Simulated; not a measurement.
# Ionisation energy and size from Tb⁺ to Os⁺

Aim: how ionisation energy and size change along these elements, and how far this level of theory lands from NIST. Each species and its ion are run in their NIST ground configurations.

Method: Dirac Kohn-Sham, PBEsol, spin-unpolarised, spherical densities, finite nucleus; open shells fill j = l - 1/2 first. Code: a radial shooting solver on a logarithmic mesh, Libxc functionals.

### Step 1. The atom as given

```
species : Tb⁺, Dy⁺, Ho⁺, Er⁺, Tm⁺, Yb⁺, Lu⁺, Hf⁺, Ta⁺, W⁺, Re⁺, Os⁺
runs    : 24, each species and its next ion
```

### Step 2. Tb⁺, [Xe] 4f9 6s1

Input:

```text
Z 65
configuration [Xe] 4f9 6s1
relativity Dirac
functional pbe_sol,pbe_sol
spin unpolarised
j_filling energy
nucleus finite rms 5.06 fm
c 137.035999084
```

### Step 3. Tb²⁺, [Xe] 4f9

Changes since step 2:

```diff
@@ -1,3 +1,3 @@
 Z 65
-configuration [Xe] 4f9 6s1
+configuration [Xe] 4f9
 relativity Dirac
```

### Step 4. Dy⁺, [Xe] 4f10 6s1

Input:

```text
Z 66
configuration [Xe] 4f10 6s1
relativity Dirac
functional pbe_sol,pbe_sol
spin unpolarised
j_filling energy
nucleus finite rms 5.2218 fm
c 137.035999084
```

### Step 5. Dy²⁺, [Xe] 4f10

Changes since step 4:

```diff
@@ -1,3 +1,3 @@
 Z 66
-configuration [Xe] 4f10 6s1
+configuration [Xe] 4f10
 relativity Dirac
```

### Step 6. Ho⁺, [Xe] 4f11 6s1

Input:

```text
Z 67
configuration [Xe] 4f11 6s1
relativity Dirac
functional pbe_sol,pbe_sol
spin unpolarised
j_filling energy
nucleus finite rms 5.2022 fm
c 137.035999084
```

### Step 7. Ho²⁺, [Xe] 4f11

Changes since step 6:

```diff
@@ -1,3 +1,3 @@
 Z 67
-configuration [Xe] 4f11 6s1
+configuration [Xe] 4f11
 relativity Dirac
```

### Step 8. Er⁺, [Xe] 4f12 6s1

Input:

```text
Z 68
configuration [Xe] 4f12 6s1
relativity Dirac
functional pbe_sol,pbe_sol
spin unpolarised
j_filling energy
nucleus finite rms 5.2516 fm
c 137.035999084
```

### Step 9. Er²⁺, [Xe] 4f12

Changes since step 8:

```diff
@@ -1,3 +1,3 @@
 Z 68
-configuration [Xe] 4f12 6s1
+configuration [Xe] 4f12
 relativity Dirac
```

### Step 10. Tm⁺, [Xe] 4f13 6s1

Input:

```text
Z 69
configuration [Xe] 4f13 6s1
relativity Dirac
functional pbe_sol,pbe_sol
spin unpolarised
j_filling energy
nucleus finite rms 5.2256 fm
c 137.035999084
```

### Step 11. Tm²⁺, [Xe] 4f13

Changes since step 10:

```diff
@@ -1,3 +1,3 @@
 Z 69
-configuration [Xe] 4f13 6s1
+configuration [Xe] 4f13
 relativity Dirac
```

### Step 12. Yb⁺, [Xe] 4f14 6s1

Input:

```text
Z 70
configuration [Xe] 4f14 6s1
relativity Dirac
functional pbe_sol,pbe_sol
spin unpolarised
j_filling energy
nucleus finite rms 5.3108 fm
c 137.035999084
```

### Step 13. Yb²⁺, [Xe] 4f14

Changes since step 12:

```diff
@@ -1,3 +1,3 @@
 Z 70
-configuration [Xe] 4f14 6s1
+configuration [Xe] 4f14
 relativity Dirac
```

### Step 14. Lu⁺, [Xe] 4f14 6s2

Input:

```text
Z 71
configuration [Xe] 4f14 6s2
relativity Dirac
functional pbe_sol,pbe_sol
spin unpolarised
j_filling energy
nucleus finite rms 5.37 fm
c 137.035999084
```

### Step 15. Lu²⁺, [Xe] 4f14 6s1

Changes since step 14:

```diff
@@ -1,3 +1,3 @@
 Z 71
-configuration [Xe] 4f14 6s2
+configuration [Xe] 4f14 6s1
 relativity Dirac
```

### Step 16. Hf⁺, [Xe] 4f14 5d1 6s2

Input:

```text
Z 72
configuration [Xe] 4f14 5d1 6s2
relativity Dirac
functional pbe_sol,pbe_sol
spin unpolarised
j_filling energy
nucleus finite rms 5.347 fm
c 137.035999084
```

### Step 17. Hf²⁺, [Xe] 4f14 5d2

Changes since step 16:

```diff
@@ -1,3 +1,3 @@
 Z 72
-configuration [Xe] 4f14 5d1 6s2
+configuration [Xe] 4f14 5d2
 relativity Dirac
```

### Step 18. Ta⁺, [Xe] 4f14 5d3 6s1

Input:

```text
Z 73
configuration [Xe] 4f14 5d3 6s1
relativity Dirac
functional pbe_sol,pbe_sol
spin unpolarised
j_filling energy
nucleus finite rms 5.3507 fm
c 137.035999084
```

### Step 19. Ta²⁺, [Xe] 4f14 5d3

Changes since step 18:

```diff
@@ -1,3 +1,3 @@
 Z 73
-configuration [Xe] 4f14 5d3 6s1
+configuration [Xe] 4f14 5d3
 relativity Dirac
```

### Step 20. W⁺, [Xe] 4f14 5d4 6s1

Input:

```text
Z 74
configuration [Xe] 4f14 5d4 6s1
relativity Dirac
functional pbe_sol,pbe_sol
spin unpolarised
j_filling energy
nucleus finite rms 5.3658 fm
c 137.035999084
```

### Step 21. W²⁺, [Xe] 4f14 5d4

Changes since step 20:

```diff
@@ -1,3 +1,3 @@
 Z 74
-configuration [Xe] 4f14 5d4 6s1
+configuration [Xe] 4f14 5d4
 relativity Dirac
```

### Step 22. Re⁺, [Xe] 4f14 5d5 6s1

Input:

```text
Z 75
configuration [Xe] 4f14 5d5 6s1
relativity Dirac
functional pbe_sol,pbe_sol
spin unpolarised
j_filling energy
nucleus finite rms 5.3698 fm
c 137.035999084
```

### Step 23. Re²⁺, [Xe] 4f14 5d5

Changes since step 22:

```diff
@@ -1,3 +1,3 @@
 Z 75
-configuration [Xe] 4f14 5d5 6s1
+configuration [Xe] 4f14 5d5
 relativity Dirac
```

### Step 24. Os⁺, [Xe] 4f14 5d6 6s1

Input:

```text
Z 76
configuration [Xe] 4f14 5d6 6s1
relativity Dirac
functional pbe_sol,pbe_sol
spin unpolarised
j_filling energy
nucleus finite rms 5.4126 fm
c 137.035999084
```

### Step 25. Os²⁺, [Xe] 4f14 5d6

Changes since step 24:

```diff
@@ -1,3 +1,3 @@
 Z 76
-configuration [Xe] 4f14 5d6 6s1
+configuration [Xe] 4f14 5d6
 relativity Dirac
```

Before running it: what results should come out? Wanted: for each run, species; configuration; Δ-SCF; NIST; −ε(HOMO); its level; widest level; its <r>.

**Answer**, as computed:

```csv
species,configuration,Δ-SCF (eV),NIST (eV),−ε(HOMO) (eV),its level,widest level,its <r> (bohr)
Tb⁺,[Xe] 4f9 6s1,11.409,11.51 (semi-emp.),8.725,6s1/2,6s1/2,3.75
Dy⁺,[Xe] 4f10 6s1,11.551,11.65 (semi-emp.),8.830,6s1/2,6s1/2,3.71
Ho⁺,[Xe] 4f11 6s1,11.694,11.78 (semi-emp.),8.937,6s1/2,6s1/2,3.66
Er⁺,[Xe] 4f12 6s1,11.838,11.92 (semi-emp.),9.044,6s1/2,6s1/2,3.62
Tm⁺,[Xe] 4f13 6s1,11.982,12.07 (semi-emp.),9.152,6s1/2,6s1/2,3.58
Yb⁺,[Xe] 4f14 6s1,12.128,12.179 (exp.),9.215,4f7/2,6s1/2,3.53
Lu⁺,[Xe] 4f14 6s2,14.288,14.13 (semi-emp.),11.081,6s1/2,6s1/2,3.26
Hf⁺,[Xe] 4f14 5d1 6s2,15.269,14.61 (theory),10.997,5d3/2,6s1/2,3.11
Ta⁺,[Xe] 4f14 5d3 6s1,14.858,16.2 (semi-emp.),10.705,5d3/2,6s1/2,3.07
W⁺,[Xe] 4f14 5d4 6s1,15.548,16.4 (semi-emp.),11.956,5d3/2,6s1/2,2.96
Re⁺,[Xe] 4f14 5d5 6s1,16.227,16.6 (semi-emp.),12.387,5d5/2,6s1/2,2.86
Os⁺,[Xe] 4f14 5d6 6s1,16.850,17 (semi-emp.),13.105,6s1/2,6s1/2,2.78
```

What this shows: Reference values: NIST Atomic Spectra Database (exp. measured, semi-emp. semi-empirical, theory a theoretical value adopted there). By these runs, which need not match the measured order, Os⁺ holds its electron most tightly (16.850 eV) and Tb⁺ least (11.409 eV); the widest outer orbital is the 6s1/2 of Tb⁺. Against the measured or semi-empirical entries the Δ-SCF values err by -1.8 % on average (signed), at worst -8.3 % (Ta⁺). For Yb⁺, Hf⁺, Ta⁺, W⁺, Re⁺ the highest level isn't the widest one, so −ε(HOMO) and <r> belong to different orbitals, and Δ-SCF follows the ion's typed configuration. Spin polarisation and multiplet splitting are left out, so open shells lie too high by an amount that depends on their filling.

**Sources of the measured values.**

NIST Atomic Spectra Database reports: ionisation energy of Yb⁺ 12.1792 eV.

Cost: 24 timed runs behind this took 0.13 to 0.19 s of wall time each (median 0.15 s), on one thread (processor not recorded).
